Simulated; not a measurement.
**H₂ on a Ti(001) slab cut from the P6_3/mmc phase: a line through a two-coordinate scan**

How does the energy of H₂ on a Ti(001) slab cut from the P6_3/mmc phase (16 atoms of substrate and one adsorbate in a 2 × 2 cell) vary with height of the H2 axis above the plane of Ti13, at distance H17-H18 = 0.750 Å?

Method: DFT PBE, scalar-relativistic, plane waves, PAW.

12 further runs of the same task are left out: 12 set aside as unsound or not needed.

**1. The starting structure**

The structure is monoclinic, space group Cm (No. 8). The conventional cell has a = 10.179 Å, b = 5.877 Å, c = 24.905 Å, α = 90.00°, β = 90.00°, γ = 90.00°. Around Ti (site symmetry 1) lie 9 Ti at 2.88 to 2.94 Å. Ti (site symmetry m) has 9 Ti at 2.88 to 2.94 Å as nearest neighbours. Ti (site symmetry m) is surrounded by 12 Ti at 2.88 to 2.95 Å. Around Ti (site symmetry 1) lie 12 Ti at 2.88 to 2.95 Å. Ti (site symmetry 1) has 12 Ti at 2.75 to 2.95 Å and 1 H at 2.96 Å as nearest neighbours. Around Ti (site symmetry m) lie 12 Ti at 2.75 to 2.95 Å. Only part of the 13 independent sites is listed.

As a file:

```cif
data_structure
_symmetry_space_group_name_H-M 'Cm'
_symmetry_Int_Tables_number 8
_cell_length_a 10.1791
_cell_length_b 5.8769
_cell_length_c 24.9046
_cell_angle_alpha 90.000
_cell_angle_beta 90.000
_cell_angle_gamma 90.000
_cell_volume 1489.84
loop_
_atom_site_label
_atom_site_type_symbol
_atom_site_symmetry_multiplicity
_atom_site_Wyckoff_symbol
_atom_site_fract_x
_atom_site_fract_y
_atom_site_fract_z
_atom_site_occupancy
Ti1 Ti 4 b 0.08333 0.75000 0.16061 1
Ti2 Ti 2 a 0.33333 0.00000 0.16061 1
Ti3 Ti 2 a 0.33333 0.50000 0.16061 1
Ti4 Ti 2 a 0.16667 0.00000 0.25398 1
Ti5 Ti 4 b 0.41667 0.25000 0.25398 1
Ti6 Ti 2 a 0.16667 0.50000 0.25398 1
Ti7 Ti 4 b 0.08333 0.75000 0.35102 1
Ti8 Ti 2 a 0.33333 0.00000 0.35102 1
Ti9 Ti 2 a 0.33333 0.50000 0.35102 1
Ti10 Ti 2 a 0.16667 0.00000 0.43786 1
Ti11 Ti 4 b 0.41667 0.25000 0.43786 1
Ti12 Ti 2 a 0.16667 0.50000 0.43786 1
H1 H 4 b 0.00000 0.06381 0.45592 1
```

This is the geometry of the first run shown, built on a cell relaxed beforehand with the same method.

**2. What is varied**

Atoms count from 1 in the order of the input.

H2 lies flat over one site of a rigid substrate while its bond length and height are varied.

- distance H17-H18: 8 values from 0.650 to 2.650 Å
- height of the H2 axis above the plane of Ti13: 9 values from 0.45 to 3.60 Å

Nothing else is relaxed. Points are written as (first, second).

**3. The run at (0.750 Å, 0.45 Å)**

A dipole layer in the vacuum cancels the field that periodic copies would set up if the slab's two faces differ.

Contents of input.yaml:

```yaml
crystal:
  lattice:
    - [5.8769161223, 0.0, 0.0]
    - [-2.9384580611, 5.0895586578, 0.0]
    - [0.0, 0.0, 24.904613375]
  atoms:
    - { symbol: Ti, position: [0.3333333333, 0.1666666667, 0.1606128126] }
    - { symbol: Ti, position: [0.3333333333, 0.6666666667, 0.1606128126] }
    - { symbol: Ti, position: [0.8333333333, 0.1666666667, 0.1606128126] }
    - { symbol: Ti, position: [0.8333333333, 0.6666666667, 0.1606128126] }
    - { symbol: Ti, position: [0.1666666667, 0.3333333333, 0.2539817387] }
    - { symbol: Ti, position: [0.1666666667, 0.8333333333, 0.2539817387] }
    - { symbol: Ti, position: [0.6666666667, 0.3333333333, 0.2539817387] }
    - { symbol: Ti, position: [0.6666666667, 0.8333333333, 0.2539817387] }
    - { symbol: Ti, position: [0.3333333333, 0.1666666667, 0.3510181661] }
    - { symbol: Ti, position: [0.3333333333, 0.6666666667, 0.3510181661] }
    - { symbol: Ti, position: [0.8333333333, 0.1666666667, 0.3510181661] }
    - { symbol: Ti, position: [0.8333333333, 0.6666666667, 0.3510181661] }
    - { symbol: Ti, position: [0.1666666667, 0.3333333333, 0.437855156] }
    - { symbol: Ti, position: [0.1666666667, 0.8333333333, 0.437855156] }
    - { symbol: Ti, position: [0.6666666667, 0.3333333333, 0.437855156] }
    - { symbol: Ti, position: [0.6666666667, 0.8333333333, 0.437855156] }
    - { symbol: H, position: [-0.063808976, 0.0, 0.4559240974] }
    - { symbol: H, position: [0.063808976, 0.0, 0.4559240974] }
basis:
  ecutwfc: 420
kpoints:
  mp_grid: { grid: [6, 6, 1] }
hamiltonian:
  xc: pbe
scf:
  occupations: { method: gaussian, width: 0.1 }
output:
  forces: true
  eigenvalues: true
efield:
  axis: 3
  dipole_correction: true
  ramp_width: 0.04
```

Started as:

```bash
$ dft run input.yaml --threads 4 --pin off --max-ram 12288MiB --backend cpu --events-out ev --progress --plain --runs-dir out
```

Log (excerpt; [...] marks lines left out):

```text
Warning: RAYON_NUM_THREADS=4 ignored (pool sized by the plan → 4); use --threads N
[...]
Pseudopotentials: kind: paw
Pseudopotential: Ti, paw, valence charge 12, recommended cutoff 420 eV (normal), Ti.paw
Pseudopotential: H, paw, valence charge 1, recommended cutoff 420 eV (normal), H.paw
Functional definition: PBE
[...]
Crystal: 18 atoms, lattice volume = 744.920 Å³
Basis set: ecut = 420 eV, 14519 PW (Γ), exchange–correlation on 80×80×360 points (8 copies of the dense FFT grid, shifted against one another)
Bands: 117, of which v1, the nominal top of the filled ones, is band 97 counted from 1 (96 counted from 0)
Symmetry: 2 space group operations
Space group: Cm (ITA 8), of the structure as read, at distance tolerance 9.1e-5 Å
[...]
Fermi energy:    2.373203 eV
Dipole field:    D = 0.004828 V/Å  (p = 0.019875 e·Å, saw-weighted, corrected)
Work function:   Φ+ = 4.3831 eV   Φ− = 4.5034 eV
Levels:          The Fermi level and band energies are counted from a zero that moves with the ramp; work functions are not
[...]
--- Forces (eV/Å), atoms counted from 1 ---
  atom   1  Ti     0.00444960     0.00335698     0.61851665
  atom   2  Ti    -0.00000000    -0.00073612     0.61591887
  atom   3  Ti    -0.00444960     0.00335698     0.61851665
  atom   4  Ti    -0.00000000    -0.00661996     0.61591273
  atom   5  Ti     0.00000000     0.02234940    -0.62990564
  atom   6  Ti     0.02052951    -0.01359340    -0.61222561
  atom   7  Ti     0.00000000     0.00324695    -0.59765414
  atom   8  Ti    -0.02052951    -0.01359340    -0.61222561
[...]
--- Band table (eV; the first three rows and the last of 13) ---
[...]
```

Wall time 50 s (4 threads of Arm Neoverse N1, shared host); peak memory 2.2 GiB.

From the log: work function 4.38 eV (top face), 4.50 eV (bottom face); dipole along +c 0.020 e·Å per cell.

**4. Grid point (0.750 Å, 0.77 Å)**

Changes to input.yaml since step 3:

```diff
@@ -22,4 +22,4 @@
     - { symbol: Ti, position: [0.6666666667, 0.8333333333, 0.437855156] }
-    - { symbol: H, position: [-0.063808976, 0.0, 0.4559240974] }
-    - { symbol: H, position: [0.063808976, 0.0, 0.4559240974] }
+    - { symbol: H, position: [-0.063808976, 0.0, 0.4687731224] }
+    - { symbol: H, position: [0.063808976, 0.0, 0.4687731224] }
 basis:
```

Started as:

```bash
$ dft run input.yaml --threads 4 --pin off --max-ram 12288MiB --backend cpu --events-out ev --progress --plain --runs-dir out
```

Log:

```text
Warning: RAYON_NUM_THREADS=4 ignored (pool sized by the plan → 4); use --threads N
Engine: dft, aarch64-unknown-linux-gnu
[... 4 set-up lines as earlier in the session ...]
  parameter kappa = 0.804
  parameter beta = 0.06672455060314922
  exchange = pbe_x(kappa = kappa, mu = beta*pi^2/3)
  correlation = pbe_c(beta = beta)
Crystal: 18 atoms, lattice volume = 744.920 Å³
Basis set: ecut = 420 eV, 14519 PW (Γ), exchange–correlation on 80×80×360 points (8 copies of the dense FFT grid, shifted against one another)
Bands: 117, of which v1, the nominal top of the filled ones, is band 97 counted from 1 (96 counted from 0)
[... 2 set-up lines as earlier in the session ...]
k-points: 13 of 36 (time reversal used)
Non-local potential: Ti, projectors of the file, l = 0: 3, l = 1: 2, l = 2: 3, l = 3: 1
Non-local potential: H, projectors of the file, l = 0: 2, l = 1: 1
PAW form: soft (Blöchl's): semilocal exchange-correlation on the pseudo side does not see the compensation charge
PAW one-centre angular grid: Ti, 590 points (default); XC on 64 Gauss nodes
PAW one-centre angular grid: H, 110 points (default); XC on 64 Gauss nodes
Initial density: superposition of atomic densities (neutral atoms: chi_scale 0, normalization atom), corrected by the library's trained network
Initial wavefunctions: pseudopotential atomic-orbital guess
Functional: x = pbe(κ = 0.804, μ = 0.2195149727645171), c = pbe(β = 0.06672455060314922)
SCF iter   1: F=—  HF=-40017.667774 eV  |F-HF|=—  |Δ(HF+E_count)|=         —  Δρ=1.15e-2  dr2=1.31e1  ethr=1.77e-3  p=0.062 e·Å  D=1.51e-2 V/Å  ΔV_dip=-0.38 eV  dr2_dipole=5.89e0  V_vac-E_F(+/−)=3.75/4.13 eV  ⟨swp⟩=9.5  Hψ=7118  notcnv=0
efield: sawtooth ramp at fractional position 0.7947 (placed from the atoms, in the widest stretch of the axis that holds none; the zero of the levels goes with the place), width 0.0400; the density the first Hamiltonian is built on has a dipole p = 0.062 e·Å; the dipole correction subtracts the counter field D = 1.51e-2 V/Å, which shifts the + side's vacuum level by -0.38 eV against the − side's; the planar-averaged density in the ramp window peaks in size at 3.8e-5 e/Å³
preconditioner: auto → LDOS  [metal: Δε(μ)=0.011 eV  Ē_g=2.401 eV  σ=0.100 eV  W_gap=0.06  n_scr=124 (ndim 8)  ℏωp=11.1 eV  f_vac=0.554  D(μ)=28.83/eV (n_scr^D=254)  β→1.0]
SCF iter   2: F=—  HF=-40017.498851 eV  |F-HF|=—  |Δ(HF+E_count)|=   1.69e-1  Δρ=4.51e-3  dr2=4.16e-1  ethr=1.77e-3  p=0.018 e·Å  D=4.42e-3 V/Å  ΔV_dip=-0.11 eV  dr2_dipole=6.48e-2  V_vac-E_F(+/−)=4.30/4.41 eV  ⟨swp⟩=2.1  Hψ=1979  notcnv=0  defer=38
SCF iter   3: F=—  HF=-40017.500279 eV  |F-HF|=—  |Δ(HF+E_count)|=   1.43e-3  Δρ=2.29e-3  dr2=1.30e-1  ethr=2.15e-4  p=0.030 e·Å  D=7.19e-3 V/Å  ΔV_dip=-0.18 eV  dr2_dipole=2.50e-2  V_vac-E_F(+/−)=4.25/4.43 eV  ⟨swp⟩=2.4  Hψ=2038  notcnv=0  defer=41
SCF iter   4: F=—  HF=-40017.496297 eV  |F-HF|=—  |Δ(HF+E_count)|=   3.98e-3  Δρ=4.20e-4  dr2=8.90e-3  ethr=6.71e-5  p=0.030 e·Å  D=7.19e-3 V/Å  ΔV_dip=-0.18 eV  dr2_dipole=2.98e-3  V_vac-E_F(+/−)=4.28/4.45 eV  ⟨swp⟩=2.1  Hψ=1714  notcnv=0  defer=41
SCF iter   5: F=—  HF=-40017.496588 eV  |F-HF|=—  |Δ(HF+E_count)|=   2.91e-4  Δρ=2.12e-4  dr2=5.74e-4  ethr=4.59e-6  p=0.031 e·Å  D=7.52e-3 V/Å  ΔV_dip=-0.19 eV  dr2_dipole=3.28e-6  V_vac-E_F(+/−)=4.29/4.48 eV  ⟨swp⟩=2.2  Hψ=1868  notcnv=0  defer=41
SCF iter   6: F=—  HF=-40017.496712 eV  |F-HF|=—  |Δ(HF+E_count)|=   1.24e-4  Δρ=8.69e-5  dr2=8.64e-5  ethr=2.96e-7  p=0.032 e·Å  D=7.79e-3 V/Å  ΔV_dip=-0.19 eV  dr2_dipole=1.12e-7  V_vac-E_F(+/−)=4.29/4.49 eV  ⟨swp⟩=2.4  Hψ=1897  notcnv=0  defer=41
SCF iter   7: F=—  HF=-40017.496712 eV  |F-HF|=—  |Δ(HF+E_count)|=   3.77e-7  Δρ=3.39e-5  dr2=1.55e-5  ethr=4.45e-8  p=0.033 e·Å  D=7.93e-3 V/Å  ΔV_dip=-0.20 eV  dr2_dipole=6.16e-7  V_vac-E_F(+/−)=4.29/4.49 eV  ⟨swp⟩=2.3  Hψ=1967  notcnv=0  defer=34
SCF iter   8: F=—  HF=-40017.496719 eV  |F-HF|=—  |Δ(HF+E_count)|=   6.25e-6  Δρ=1.51e-5  dr2=2.48e-6  ethr=7.98e-9  p=0.033 e·Å  D=7.97e-3 V/Å  ΔV_dip=-0.20 eV  dr2_dipole=4.80e-9  V_vac-E_F(+/−)=4.30/4.49 eV  ⟨swp⟩=2.2  Hψ=1914  notcnv=0  defer=34
SCF iter   9: F=—  HF=-40017.496720 eV  |F-HF|=—  |Δ(HF+E_count)|=   1.13e-6  Δρ=5.38e-6  dr2=3.46e-7  ethr=1.28e-9  p=0.033 e·Å  D=7.99e-3 V/Å  ΔV_dip=-0.20 eV  dr2_dipole=1.67e-9  V_vac-E_F(+/−)=4.30/4.49 eV  ⟨swp⟩=2.5  Hψ=1954  notcnv=0  defer=34
SCF iter  10: F=-40017.496720 eV  HF=-40017.496720 eV  |F-HF|=2.02e-8  |Δ(HF+E_count)|=   2.29e-7  Δρ=2.50e-6  dr2=6.71e-8  ethr=5.15e-11  p=0.033 e·Å  D=8.00e-3 V/Å  ΔV_dip=-0.20 eV  dr2_dipole=3.55e-9  V_vac-E_F(+/−)=4.30/4.50 eV  ⟨swp⟩=17.6  Hψ=6371  notcnv=0
SCF 1 converged in 10 iterations: F = -40017.496720 eV  dr2 = 6.71e-8
SCF converged after 10 iterations
Free energy (F): -40017.496720 eV
Harris-Foulkes:  -40017.496720 eV  (|F-HF|=2.02e-8)
Internal energy: -40017.330173 eV  (E = F + TS)
E sigma→0 (E₀):  -40017.413446 eV
Entropy (-TS):   -0.166548 eV (-9.253 meV/atom)
Fermi energy:    2.406765 eV
Dipole field:    D = 0.007954 V/Å  (p = 0.032743 e·Å, saw-weighted, corrected)
Work function:   Φ+ = 4.2965 eV   Φ− = 4.4946 eV
Levels:          The Fermi level and band energies are counted from a zero that moves with the ramp; work functions are not
--- Per-component energies (eV) ---
  E_band       = -4632.742869
  E_kinetic    = 4384.988153
  E_local      = -202724.560115  (includes V_loc(G=0)·N_el)
  E_nonlocal   = 140.366702
  E_hartree    = 99135.967877
  E_xc         = -1571.103579
  E_vxc        = -1965.567751  (∫ρ·V_xc dr)
  E_paw        = -16765.554347  (= ΣΔE_a)
  E_vpaw       = -2740.369329  (= ΣTr[D̂ρ^β])
  E_aug_tail   = -0.000928  (compensation charges beyond the density's cutoff)
  E_efield     = 0.000130  (sawtooth field / dipole correction)
  E_vefield    = 0.465054  (∫n·V_field dr)
  E_ewald      = 77382.565934
  E_smearing   = -0.166548  (= −TS)
  E_closure    = 0.000000  (closes the sum)
  Σ components = -40017.496720   (vs F -40017.496720, Δ=0.00e0)
--- Forces (eV/Å), atoms counted from 1 ---
  atom   1  Ti    -0.00002590    -0.00510071     0.61042170
  atom   2  Ti     0.00000000     0.00430748     0.61553588
  atom   3  Ti     0.00002590    -0.00510071     0.61042170
  atom   4  Ti     0.00000000     0.00619404     0.61174070
  atom   5  Ti     0.00000000     0.01526764    -0.64260496
  atom   6  Ti     0.01345336    -0.00801946    -0.62046133
  atom   7  Ti     0.00000000     0.00221118    -0.59987921
  atom   8  Ti    -0.01345336    -0.00801946    -0.62046133
  atom   9  Ti     0.07297427     0.06846092    -0.10252123
  atom  10  Ti    -0.00000000    -0.08281386    -0.28987190
  atom  11  Ti    -0.07297427     0.06846092    -0.10252123
  atom  12  Ti    -0.00000000    -0.06000393     0.03303236
  atom  13  Ti     0.00000000     0.12298560     0.18908347
  atom  14  Ti     2.64710801    -1.81261417    -1.70197009
  atom  15  Ti    -0.00000000    -0.15150834     0.13944197
  atom  16  Ti    -2.64710801    -1.81261417    -1.70197009
  atom  17  H     -2.61297440     1.82894986     1.78633072
  atom  18  H      2.61297440     1.82894986     1.78633072
  max |Σ_I F_I| component: 7.79e-5 eV/Å
--- Band table (eV; the first three rows and the last of 13) ---
  k-point 0: bands = ["-54.5365", "-54.4625", "-54.4614", "-54.4565", "-54.3873", "-54.3384", "-54.3084", "-54.2706", "-54.2705", "-54.2598", "-54.2377", "-54.1940", "-54.1878", "-54.1692", "-54.1288", "-54.1083", "-30.9922", "-30.9832", "-30.9809", "-30.9802", "-30.9198", "-30.9187", "-30.9123", "-30.9089", "-30.8775", "-30.8653", "-30.8580", "-30.8470", "-30.8007", "-30.7989", "-30.7058", "-30.7003", "-30.6988", "-30.6107", "-30.6104", "-30.6104", "-30.5986", "-30.5905", "-30.5569", "-30.5503", "-30.4977", "-30.4975", "-30.4881", "-30.4772", "-30.4700", "-30.4568", "-30.4422", "-30.4313", "-30.4235", "-30.4171", "-30.3857", "-30.3836", "-30.3660", "-30.3534", "-30.3257", "-30.3250", "-30.3133", "-30.3096", "-30.2964", "-30.2788", "-30.2750", "-30.2432", "-30.2053", "-30.1993", "-8.3200", "-3.2753", "-2.1859", "-0.9450", "-0.3032", "-0.1162", "-0.1086", "-0.0759", "-0.0015", "0.0690", "0.1359", "0.2115", "0.2721", "0.3089", "0.3906", "0.4192", "0.5901", "1.0039", "1.0068", "1.2011", "1.3198", "1.3202", "1.5021", "1.5836", "1.6630", "1.7033", "2.1743", "2.2223", "2.4012", "2.4844", "2.6335", "2.6551", "2.8176", "2.8663", "2.8966", "3.0000", "3.0550", "3.0962", "3.1010", "3.1218", "3.1272", "3.1322", "3.1909", "3.2141", "3.2201", "3.4131", "3.4479", "3.4658", "3.4792", "3.4833", "3.5643", "3.5973", "3.6223"]
  k-point 1: bands = ["-54.5315", "-54.4658", "-54.4625", "-54.4572", "-54.3845", "-54.3342", "-54.3074", "-54.2742", "-54.2706", "-54.2610", "-54.2366", "-54.1941", "-54.1921", "-54.1695", "-54.1286", "-54.1082", "-30.9817", "-30.9659", "-30.9634", "-30.9537", "-30.9083", "-30.9076", "-30.9028", "-30.8940", "-30.8637", "-30.8541", "-30.8437", "-30.8275", "-30.7883", "-30.7882", "-30.6999", "-30.6930", "-30.6876", "-30.6331", "-30.6326", "-30.6030", "-30.6018", "-30.5852", "-30.5618", "-30.5531", "-30.5230", "-30.5191", "-30.5052", "-30.4771", "-30.4682", "-30.4551", "-30.4545", "-30.4447", "-30.4313", "-30.4115", "-30.4006", "-30.3810", "-30.3595", "-30.3554", "-30.3413", "-30.3328", "-30.3257", "-30.3179", "-30.3139", "-30.2815", "-30.2698", "-30.2560", "-30.2246", "-30.2090", "-8.2981", "-3.0914", "-2.0186", "-0.7909", "-0.2757", "-0.1578", "-0.0333", "-0.0322", "0.0125", "0.0864", "0.1990", "0.2784", "0.2911", "0.3940", "0.5531", "0.5804", "0.6955", "1.0663", "1.0753", "1.2305", "1.3889", "1.3944", "1.5203", "1.5984", "1.6538", "1.7537", "2.1123", "2.2131", "2.3762", "2.4763", "2.5781", "2.5830", "2.6208", "2.7252", "2.7752", "2.8201", "2.9017", "2.9618", "3.0518", "3.1093", "3.1128", "3.1710", "3.2209", "3.2442", "3.2511", "3.2579", "3.3178", "3.3192", "3.3884", "3.4348", "3.4353", "3.4930", "3.5468"]
  k-point 2: bands = ["-54.5177", "-54.4794", "-54.4625", "-54.4576", "-54.3788", "-54.3225", "-54.3053", "-54.2862", "-54.2706", "-54.2621", "-54.2345", "-54.2008", "-54.1941", "-54.1698", "-54.1285", "-54.1082", "-30.9541", "-30.9259", "-30.9233", "-30.9067", "-30.8839", "-30.8818", "-30.8810", "-30.8609", "-30.8391", "-30.8129", "-30.8112", "-30.7878", "-30.7623", "-30.7420", "-30.7022", "-30.6946", "-30.6600", "-30.6570", "-30.6457", "-30.6403", "-30.5988", "-30.5825", "-30.5757", "-30.5608", "-30.5564", "-30.5558", "-30.5260", "-30.5139", "-30.4940", "-30.4745", "-30.4598", "-30.4451", "-30.4358", "-30.4342", "-30.4201", "-30.3996", "-30.3889", "-30.3664", "-30.3533", "-30.3417", "-30.3370", "-30.3320", "-30.3248", "-30.2936", "-30.2875", "-30.2727", "-30.2590", "-30.2182", "-8.2539", "-2.5661", "-1.5543", "-0.9231", "-0.4208", "-0.2554", "0.1421", "0.1454", "0.2356", "0.3199", "0.3510", "0.4452", "0.5484", "0.5984", "0.8003", "0.8987", "0.9835", "1.2195", "1.2607", "1.3431", "1.5283", "1.5545", "1.5968", "1.6087", "1.6687", "1.7816", "1.8683", "2.0592", "2.1505", "2.2441", "2.3359", "2.3640", "2.4157", "2.4541", "2.5639", "2.5683", "2.6096", "2.6790", "2.7834", "2.8186", "2.8654", "2.8848", "3.0158", "3.0841", "3.1153", "3.1436", "3.1561", "3.1722", "3.2901", "3.2975", "3.3344", "3.3844", "3.5028"]
  k-point 12: bands = ["-54.5057", "-54.4867", "-54.4721", "-54.4529", "-54.3702", "-54.3218", "-54.3074", "-54.2925", "-54.2784", "-54.2590", "-54.2197", "-54.2108", "-54.1908", "-54.1741", "-54.1191", "-54.1177", "-30.9318", "-30.9057", "-30.8994", "-30.8970", "-30.8693", "-30.8611", "-30.8593", "-30.8496", "-30.8143", "-30.7952", "-30.7831", "-30.7668", "-30.7468", "-30.7355", "-30.7058", "-30.6965", "-30.6827", "-30.6678", "-30.6307", "-30.6199", "-30.6043", "-30.5975", "-30.5751", "-30.5685", "-30.5665", "-30.5534", "-30.5485", "-30.5326", "-30.4953", "-30.4940", "-30.4857", "-30.4671", "-30.4520", "-30.4417", "-30.4133", "-30.4036", "-30.3958", "-30.3857", "-30.3764", "-30.3639", "-30.3520", "-30.3361", "-30.3163", "-30.3043", "-30.2903", "-30.2738", "-30.2483", "-30.2345", "-8.2299", "-2.0841", "-1.2605", "-1.1390", "-0.5209", "-0.4853", "-0.0766", "0.0721", "0.3932", "0.5674", "0.6498", "0.6994", "0.7596", "0.8903", "0.9326", "1.1257", "1.1636", "1.3034", "1.3773", "1.4378", "1.5128", "1.5972", "1.6261", "1.6661", "1.6871", "1.7358", "1.7787", "1.8566", "1.9860", "2.0218", "2.0435", "2.2074", "2.2296", "2.3126", "2.3465", "2.3838", "2.4493", "2.5835", "2.6159", "2.7054", "2.7443", "2.7947", "2.8254", "2.8463", "2.9697", "3.0151", "3.1280", "3.1975", "3.2556", "3.3303", "3.4329", "3.5389", "3.5647"]
```

Wall time 50 s (4 threads of Arm Neoverse N1, shared host); peak memory 2.1 GiB.

Read from this run: work function 4.30 eV (top face), 4.49 eV (bottom face); dipole along +c 0.033 e·Å per cell.

(Part 1 of 4 ends here.)
